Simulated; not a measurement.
# MoS2: the equilibrium cell, part 2 of 3

The task: find the equilibrium cell of MoS2, and whether it has a gap.

unnamed code; DFT HSE06, scalar-relativistic, plane waves, PAW. Earlier steps stand in the parts before.

## (3) A loose first relaxation

Input file input.yaml:

```yaml
crystal:
  lattice:
    - [3.19223791, 0.0, 0.0]
    - [-1.59611896, 2.76455913, 0.0]
    - [0.0, 0.0, 13.378294]
  atoms:
    - { symbol: Mo, position: [0.66666667, 0.33333333, 0.25] }
    - { symbol: Mo, position: [0.33333333, 0.66666667, 0.75] }
    - { symbol: S, position: [0.66666667, 0.33333333, 0.633082] }
    - { symbol: S, position: [0.33333333, 0.66666667, 0.366918] }
    - { symbol: S, position: [0.66666667, 0.33333333, 0.866918] }
    - { symbol: S, position: [0.33333333, 0.66666667, 0.133082] }
basis:
  ecutwfc: 420
kpoints:
  mp_grid: { grid: [6, 6, 2] }
hamiltonian:
  xc: hse06
scf:
  occupations: { method: gaussian, width: 0.1 }
output:
  forces: true
  stress: true
  eigenvalues: true
relax:
  adjacent_minimum: "off"
  f_tol: 0.05
  max_steps: 80
  cell: { stress_tol: 0.5 }
```

The run is started by

```sh
> dft run input.yaml --threads 8 --pin off --max-ram 20480MiB --backend cpu --events-out ev --progress --plain --runs-dir out
```

The log of the run:

```text
Warning: RAYON_NUM_THREADS=8 ignored (pool sized by the plan → 8); use --threads N
Engine: dft, x86_64-unknown-linux-gnu
Pseudopotentials: kind: paw
Pseudopotential: Mo, paw, valence charge 14, recommended cutoff 420 eV (normal), Mo.paw
Pseudopotential: S, paw, valence charge 6, recommended cutoff 420 eV (normal), S.paw
Functional definition: HSE06
  parameter a = 0.25
  parameter omega = 0.11/bohr
  exchange = pbe_x - a*pbe_x_sr(omega) + a*exact_x_sr(omega)
  correlation = pbe_c
Crystal: 6 atoms, lattice volume = 118.065 Å³
Basis set: ecut = 420 eV, 2325 PW (Γ), exchange–correlation on 48×48×180 points (8 copies of the dense FFT grid, shifted against one another)
Bands: 32, of which v1, the nominal top of the filled ones, is band 26 counted from 1 (25 counted from 0)
Symmetry: 24 space group operations
Space group: P63/mmc (ITA 194), of the structure as read, at distance tolerance 4.9e-5 Å
k-points: 14 of 72
Non-local potential: Mo, projectors of the file, l = 0: 3, l = 1: 2, l = 2: 2, l = 3: 1
Non-local potential: S, projectors of the file, l = 0: 2, l = 1: 2, l = 2: 2
PAW form: soft (Blöchl's): semilocal exchange-correlation on the pseudo side does not see the compensation charge
PAW frozen core: Mo, regenerated for the run's functional, and the local potential with it (the file was generated under x = pbe(κ = 0.804, μ = 0.2195149727645171), c = pbe(β = 0.06672455060314922))
PAW frozen core: S, regenerated for the run's functional, and the local potential with it (the file was generated under x = pbe(κ = 0.804, μ = 0.2195149727645171), c = pbe(β = 0.06672455060314922))
PAW one-centre angular grid: Mo, 590 points (default); XC on 64 Gauss nodes
PAW one-centre angular grid: S, 110 points (default); XC on 64 Gauss nodes
Initial density: superposition of atomic densities (neutral atoms: chi_scale 0, normalization atom), corrected by the library's trained network
Initial wavefunctions: pseudopotential atomic-orbital guess
Functional: x = pbe(κ = 0.804, μ = 0.2195149727645171), c = pbe(β = 0.06672455060314922), warm-up for x = pbe(κ = 0.804, μ = 0.2195149727645171) + 0.25 (exact − pbe) at short range (hse, ω = 0.20786987370883472 Å⁻¹), c = pbe(β = 0.06672455060314922); HSE06 as pw.x's `hse` composes it (authors' and Libxc's form: `xc: wpbeh`)
SCF iter   1: F=—  HF=-13525.607539 eV  |F-HF|=—  |Δ(HF+E_count)|=         —  Δρ=5.26e-3  dr2=1.16e-2  ethr=1.77e-3  ⟨swp⟩=5.6  Hψ=1861  notcnv=0
preconditioner: auto → none  [insulator: Δε(μ)=1.193 eV  Ē_g=7.634 eV  σ=0.100 eV  W_gap=1.00  n_scr=28 (ndim 8)  ℏωp=20.5 eV  f_vac=0.086  D(μ)=0.00/eV (n_scr^D=0)]
SCF iter   2: F=—  HF=-13525.620214 eV  |F-HF|=—  |Δ(HF+E_count)|=   1.27e-2  Δρ=3.52e-3  dr2=2.29e-2  ethr=2.22e-5  ⟨swp⟩=4.4  Hψ=1134  notcnv=0
SCF iter   3: F=—  HF=-13525.621310 eV  |F-HF|=—  |Δ(HF+E_count)|=   1.10e-3  Δρ=2.76e-3  dr2=1.54e-2  ethr=2.22e-5  ⟨swp⟩=4.1  Hψ=1048  notcnv=0
SCF iter   4: F=—  HF=-13525.621605 eV  |F-HF|=—  |Δ(HF+E_count)|=   2.95e-4  Δρ=1.14e-3  dr2=2.55e-3  ethr=2.22e-5  ⟨swp⟩=2.8  Hψ=837  notcnv=0
iter 5 solved again at ethr=2.24e-8 eV; its pass at ethr=4.91e-6 eV (dr2=1.16e-5 eV) is discarded
SCF iter   5: F=—  HF=-13525.621943 eV  |F-HF|=—  |Δ(HF+E_count)|=   3.38e-4  Δρ=1.88e-4  dr2=1.26e-5  ethr=2.24e-8  ⟨swp⟩=4.0  Hψ=2037  notcnv=0
SCF iter   6: F=—  HF=-13525.621967 eV  |F-HF|=—  |Δ(HF+E_count)|=   2.38e-5  Δρ=4.78e-5  dr2=9.30e-7  ethr=2.24e-8  ⟨swp⟩=3.0  Hψ=990  notcnv=0
SCF iter   7: F=—  HF=-13525.621969 eV  |F-HF|=—  |Δ(HF+E_count)|=   2.15e-6  Δρ=9.52e-6  dr2=1.28e-7  ethr=1.79e-9  ⟨swp⟩=3.1  Hψ=1052  notcnv=0
SCF iter   8: F=-13525.621969 eV  HF=-13525.621969 eV  |F-HF|=3.36e-9  |Δ(HF+E_count)|=   8.73e-8  Δρ=8.19e-7  dr2=7.05e-10  ethr=2.47e-10  ⟨swp⟩=3.5  Hψ=989  notcnv=0
SCF 1 converged in 8 iterations: F = -13525.621969 eV  dr2 = 7.05e-10
Initial density: handed on by an earlier stage of this run
Initial wavefunctions: those handed on with the density
Functional: x = pbe(κ = 0.804, μ = 0.2195149727645171) + 0.25 (exact − pbe) at short range (hse, ω = 0.20786987370883472 Å⁻¹), c = pbe(β = 0.06672455060314922); HSE06 as pw.x's `hse` composes it (authors' and Libxc's form: `xc: wpbeh`)
Exchange kernel: α = 0.2500, screened, ω = 0.2079 Å⁻¹, Wigner–Seitz truncation, v(0) = 1044.5516 eV·Å³, q-mesh 6×6×2, nearest image of the exchange supercell L = 19.15 Å, pair-density grid 15×15×60, without the augmentation charges, whose exchange is taken in its separable form by FFT convolution over the k-point mesh (sized by the pseudopotential files, 20×20×90 at the most), smooth part of the exact exchange by density-matrix convolution
Frozen-core exchange: fock
iter 1 solved again at ethr=4.12e-4 eV; its pass at ethr=1.00e-1 eV (dr2=2.14e-1 eV) is discarded
SCF iter   1: F=—  HF=-13531.642661 eV  |F-HF|=—  |Δ(HF+E_count)|=         —  Δρ=1.08e-2  dr2=2.85e-1  ethr=4.12e-4  ⟨swp⟩=3.6  Hψ=1897  notcnv=0
preconditioner: auto → none  [insulator: Δε(μ)=1.753 eV  Ē_g=9.095 eV  σ=0.100 eV  W_gap=1.00  n_scr=28 (ndim 8)  ℏωp=20.5 eV  f_vac=0.086  D(μ)=0.00/eV (n_scr^D=0)]
SCF iter   2: F=—  HF=-13531.701178 eV  |F-HF|=—  |Δ(HF+E_count)|=   5.85e-2  Δρ=1.35e-2  dr2=7.19e-1  ethr=4.12e-4  ⟨swp⟩=4.0  Hψ=1298  notcnv=0  recentre
SCF iter   3: F=—  HF=-13531.588154 eV  |F-HF|=—  |Δ(HF+E_count)|=   1.13e-1  Δρ=3.56e-3  dr2=2.02e-2  ethr=4.12e-4  ⟨swp⟩=3.9  Hψ=1175  notcnv=0
SCF iter   4: F=—  HF=-13531.600270 eV  |F-HF|=—  |Δ(HF+E_count)|=   1.21e-2  Δρ=1.65e-3  dr2=5.30e-3  ethr=3.44e-5  ⟨swp⟩=3.3  Hψ=1012  notcnv=0
SCF iter   5: F=—  HF=-13531.599274 eV  |F-HF|=—  |Δ(HF+E_count)|=   9.97e-4  Δρ=4.28e-4  dr2=2.00e-4  ethr=9.53e-6  ⟨swp⟩=3.0  Hψ=873  notcnv=0
SCF iter   6: F=—  HF=-13531.600066 eV  |F-HF|=—  |Δ(HF+E_count)|=   7.93e-4  Δρ=3.19e-4  dr2=2.94e-4  ethr=1.77e-7  ⟨swp⟩=4.1  Hψ=1227  notcnv=0
SCF iter   7: F=-13531.600012 eV  HF=-13531.600013 eV  |F-HF|=1.04e-6  |Δ(HF+E_count)|=   5.34e-5  Δρ=2.94e-5  dr2=4.36e-6  ethr=1.77e-7  ⟨swp⟩=3.9  Hψ=1001  notcnv=0
SCF 2 stopped early in 7 iterations: F = -13531.600012 eV  dr2 = 4.36e-6
  Residual-converged pass: ⟨swp⟩=4.6  Hψ=1484  notcnv=0  max |occ|·‖R‖ = 6.6e-6 eV (tolerance 6.7e-6 eV)  dr2=4.27e-6  dr2_onsite=5.73e-8  max |Δocc| = 1.1e-37
hybrid outer 1: dexx = +2.103e-2 eV, tail = 3.24e-5 eV
Exchange kernel: α = 0.2500, screened, ω = 0.2079 Å⁻¹, Wigner–Seitz truncation, v(0) = 1044.5516 eV·Å³, q-mesh 6×6×2, nearest image of the exchange supercell L = 19.15 Å, pair-density grid 15×15×60, without the augmentation charges, whose exchange is taken in its separable form by FFT convolution over the k-point mesh (sized by the pseudopotential files, 20×20×90 at the most), smooth part of the exact exchange by density-matrix convolution
Frozen-core exchange: fock
SCF iter   1: F=—  HF=-13531.599950 eV  |F-HF|=—  |Δ(HF+E_count)|=         —  Δρ=4.62e-5  dr2=1.08e-6  ethr=3.12e-7  ⟨swp⟩=4.4  Hψ=1204  notcnv=0
preconditioner: auto → none  [insulator: Δε(μ)=1.694 eV  Ē_g=8.985 eV  σ=0.100 eV  W_gap=1.00  n_scr=28 (ndim 8)  ℏωp=20.5 eV  f_vac=0.087  D(μ)=0.00/eV (n_scr^D=0)]
SCF iter   2: F=—  HF=-13531.599950 eV  |F-HF|=—  |Δ(HF+E_count)|=   5.61e-8  Δρ=1.66e-5  dr2=2.48e-7  ethr=1.50e-9  ⟨swp⟩=3.8  Hψ=1104  notcnv=0
SCF iter   3: F=—  HF=-13531.599952 eV  |F-HF|=—  |Δ(HF+E_count)|=   1.79e-6  Δρ=1.04e-5  dr2=2.12e-7  ethr=1.31e-10  ⟨swp⟩=4.9  Hψ=1249  notcnv=0
SCF iter   4: F=—  HF=-13531.599952 eV  |F-HF|=—  |Δ(HF+E_count)|=   4.49e-8  Δρ=1.64e-6  dr2=3.70e-8  ethr=1.31e-10  ⟨swp⟩=3.9  Hψ=1049  notcnv=0
SCF iter   5: F=—  HF=-13531.599952 eV  |F-HF|=—  |Δ(HF+E_count)|=   1.64e-7  Δρ=3.46e-6  dr2=1.91e-8  ethr=9.41e-12  ⟨swp⟩=4.9  Hψ=1286  notcnv=0
SCF iter   6: F=-13531.599952 eV  HF=-13531.599952 eV  |F-HF|=3.64e-11  |Δ(HF+E_count)|=   3.70e-9  Δρ=2.60e-7  dr2=3.59e-9  ethr=9.41e-12  ⟨swp⟩=3.9  Hψ=1073  notcnv=0
SCF 3 converged in 6 iterations: F = -13531.599952 eV  dr2 = 3.59e-9
  Residual-converged pass: ⟨swp⟩=2.6  Hψ=831  notcnv=0  max |occ|·‖R‖ = 1.6e-6 eV (tolerance 1.6e-6 eV)  dr2=3.59e-9  dr2_onsite=5.49e-12  max |Δocc| = 3.6e-41
hybrid outer 2: dexx = +2.886e-6 eV, tail = 2.27e-8 eV, Δε = 1.28e-3 eV (about 3.28e-5 eV left of the loop's levels), ΔF = 3.42e-3 eV/Å (tail 4.18e-4)
relax step   1: F+E_penalty+E_count = -13531.59995251 eV  Δ(F+E_penalty+E_count) = +0.000e0 eV  max|allowed force component| = 6.101e-1 eV/Å  Δτ_max = 0.0000 Å  P = -4.975 GPa  Ω = 118.065 Å³  (21 SCF iters, accepted)
[... from here on, the SCF cycles and remarks between the steps are left out ...]
relax step   2: F+E_penalty+E_count = -13531.64652195 eV  Δ(F+E_penalty+E_count) = -4.657e-2 eV  max|allowed force component| = 6.933e-2 eV/Å  Δτ_max = 0.0256 Å  P = +2.640 GPa  Ω = 113.690 Å³  energy of the carried Pulay correction = +4.984e-4 eV  (15 SCF iters, accepted)
relax step   3: F+E_penalty+E_count = -13531.67310890 eV  Δ(F+E_penalty+E_count) = -2.659e-2 eV  max|allowed force component| = 4.490e-2 eV/Å  Δτ_max = 0.0156 Å  P = +0.094 GPa  Ω = 116.869 Å³  energy of the carried Pulay correction = +1.345e-4 eV  (14 SCF iters, accepted)
relax step   4: F+E_penalty+E_count = -13531.67443508 eV  Δ(F+E_penalty+E_count) = -1.326e-3 eV  max|allowed force component| = 1.063e-2 eV/Å  Δτ_max = 0.0064 Å  P = +0.097 GPa  Ω = 117.331 Å³  energy of the carried Pulay correction = +8.236e-5 eV  (13 SCF iters, accepted)
relax step   5: F+E_penalty+E_count = -13531.67584769 eV  Δ(F+E_penalty+E_count) = -1.413e-3 eV  max|allowed force component| = 9.454e-3 eV/Å  Δτ_max = 0.0196 Å  P = +0.095 GPa  Ω = 118.837 Å³  energy of the carried Pulay correction = -8.605e-5 eV  (16 SCF iters, accepted)
relax step   6: F+E_penalty+E_count = -13531.67657802 eV  Δ(F+E_penalty+E_count) = -7.303e-4 eV  max|allowed force component| = 1.779e-3 eV/Å  Δτ_max = 0.0245 Å  P = +0.101 GPa  Ω = 120.788 Å³  energy of the carried Pulay correction = -3.009e-4 eV  (16 SCF iters, accepted)
relax step   7: F+E_penalty+E_count = -13531.67708717 eV  Δ(F+E_penalty+E_count) = -5.091e-4 eV  max|allowed force component| = 1.690e-3 eV/Å  Δτ_max = 0.0000 Å  P = +0.106 GPa  Ω = 120.788 Å³  stress off target by 1.25e-1 GPa  SCF on the basis re-selected at this cell (its energy is not comparable with the rows above)  (7 SCF iters)
basis re-selected at this cell: Δ(F+E_penalty+E_count) = -5.091e-4 eV, ΔP = +0.005 GPa vs the last step (what re-selecting the basis moved, of the pressure what is left beyond the Pulay correction that the steps carried, after the strain that the cell walked since its last selection, with what the two solves' SCF thresholds leave and, on support functions, any second-order correction that the steps lacked; it is no measure of the basis error at this ecutwfc). The dense FFT grid was sized anew with the basis: this SCF ran on 24×24×96 points, the steps before it on 24×24×90, so part of this shift can come from that change (see relax.cell in the input reference). This SCF's stress stands 1.25e-1 GPa from its target on what of the cell is left free (relax.cell.stress_tol is 5.00e-1 GPa) and its largest allowed force component is 1.69e-3 eV/Å (relax.f_tol is 5.00e-2 eV/Å): within both
hybrid SCF converged: 2 outer / 7 inner (+0 warm-up), last move |dexx| = 1.63e-9 eV, tail = 5.07e-10 eV
Stability not checked: this state was not tested for a lower state beside it, because the functional holds exact exchange (a hybrid, or Hartree-Fock), whose exchange loop this test does not read (fock_operator; see scf.lower_state_search)
Free energy (F): -13531.677087 eV
Frozen-core exchange: fock
Harris-Foulkes:  -13531.677087 eV  (|F-HF|=6.18e-9)
Internal energy: -13531.677087 eV  (E = F + TS)
E sigma→0 (E₀):  -13531.677087 eV
Fermi energy:    9.236246 eV
--- Per-component energies (eV) ---
  E_band       = -500.435594
  E_kinetic    = 1310.859306
  E_local      = -5285.255251  (includes V_loc(G=0)·N_el)
  E_nonlocal   = 394.181848
  E_hartree    = 2138.881285
  E_xc         = -607.804437
  E_vxc        = -647.352692  (∫ρ·V_xc dr)
  E_exx        = -129.101562  (= α·E_x^exact, valence–valence)
  E_paw        = -8827.992965  (= ΣΔE_a)
  E_vpaw       = -292.428660  (= ΣTr[D̂ρ^β])
  E_aug_tail   = 0.000076  (compensation charges beyond the density's cutoff)
  E_ewald      = -2524.193505
  E_core_change = -1.251883  (= ΣΔE_core)
  E_smearing   = -0.000000  (= −TS)
  E_closure    = 0.000000  (closes the sum)
  Σ components = -13531.677087   (vs F -13531.677087, Δ=0.00e0)
--- Forces (eV/Å), atoms counted from 1 ---
  atom   1  Mo     0.00000000    -0.00000000     0.00000000
  atom   2  Mo    -0.00000000     0.00000000    -0.00000000
  atom   3  S      0.00000000    -0.00000000    -0.00169032
  atom   4  S      0.00000000     0.00000000     0.00169032
  atom   5  S     -0.00000000    -0.00000000     0.00169032
  atom   6  S      0.00000000     0.00000000    -0.00169032
  max |Σ_I F_I| component: 1.45e-17 eV/Å
--- Stress (GPa, compression-positive) ---
        0.124802      -0.000000       0.000000
       -0.000000       0.124802       0.000000
        0.000000       0.000000       0.067489
  P = ⅓ Tr σ = 0.1057 GPa (1.057 kbar)
--- Band table (eV; the first three rows and the last of 14) ---
  k-point 0: bands = ["-56.8314", "-56.8314", "-29.5952", "-29.5952", "-29.3059", "-29.3059", "-29.3059", "-29.3059", "-7.9012", "-7.8563", "-6.3872", "-6.3046", "1.2976", "1.6039", "4.8824", "4.8824", "4.8840", "4.8840", "5.3974", "6.2651", "6.2651", "6.2707", "6.2707", "6.3289", "7.6420", "8.2537", "11.5995", "11.5995", "11.6040", "11.6040", "11.8746", "11.8746"]
[... 3 lines left out ...]
--- Relaxed structure (6 steps of the walk, 6 accepted, 1 SCFs on fresh bases) ---
  F+E_penalty+E_count = -13531.67708717 eV   max|allowed force component| = 1.690e-3 eV/Å   (the final SCF, on the basis selected at the relaxed cell)
  cell:  # Å, volume = 120.7877 Å³
    - [3.149092836866526, 2.847735295164734e-9, 2.2975759762485986e-33]
    - [-1.5745464208994737, 2.7271943941781487, -1.799981897862007e-33]
    - [1.1379574759725253e-32, -3.501407618377001e-33, 14.064395849903592]
  atoms:
    - { symbol: Mo, position: [0.6666666666666667, 0.3333333333333333, 0.24999999999999997] }
    - { symbol: Mo, position: [0.3333333333333333, 0.6666666666666667, 0.7499999999999999] }
    - { symbol: S, position: [0.6666666666666667, 0.3333333333333333, 0.6399336451891787] }
    - { symbol: S, position: [0.3333333333333333, 0.6666666666666667, 0.36006635481082117] }
    - { symbol: S, position: [0.6666666666666667, 0.3333333333333333, 0.860066354810821] }
    - { symbol: S, position: [0.3333333333333333, 0.6666666666666667, 0.13993364518917883] }
```

Wall time 44 s (8 threads of Intel Xeon 6975P-C (Granite Rapids), shared host); peak memory 2.1 GiB.

Relaxation path:

| step | E - E(step 1) (eV/cell) | largest force component (eV/Å) | pressure (GPa) | volume (Å³) |
| --- | --- | --- | --- | --- |
| 1 | 0.0000 | 0.6101 | -4.97 | 118.07 |
| 2 | -0.0466 | 0.0693 | 2.64 | 113.69 |
| 3 | -0.0732 | 0.0449 | 0.09 | 116.87 |
| 4 | -0.0745 | 0.0106 | 0.10 | 117.33 |
| 5 | -0.0759 | 0.0095 | 0.10 | 118.84 |
| 6 | -0.0766 | 0.0018 | 0.10 | 120.79 |
| 7 | -0.0771 | 0.0017 | 0.11 | 120.79 |

Step 1 is the start. Step 7 repeats the geometry before it on a plane-wave basis chosen anew for that cell, so its energy need not be comparable with the rows above.

|  | before | after | change |
| --- | --- | --- | --- |
| a (Å) | 3.192 | 3.149 | -1.4 % |
| b (Å) | 3.192 | 3.149 | -1.4 % |
| c (Å) | 13.378 | 14.064 | +5.1 % |
| volume (Å³/atom) | 19.68 | 20.13 | +2.3 % |
| shortest distance (Å) | 2.417 | 2.388 | -1.2 % |
| space group (0.01 Å) | P6_3/mmc | P6_3/mmc | same |

The run keeps the 24 symmetry operations of the start, so it could not have lowered the symmetry.

(Continued in part 3 of 3.)
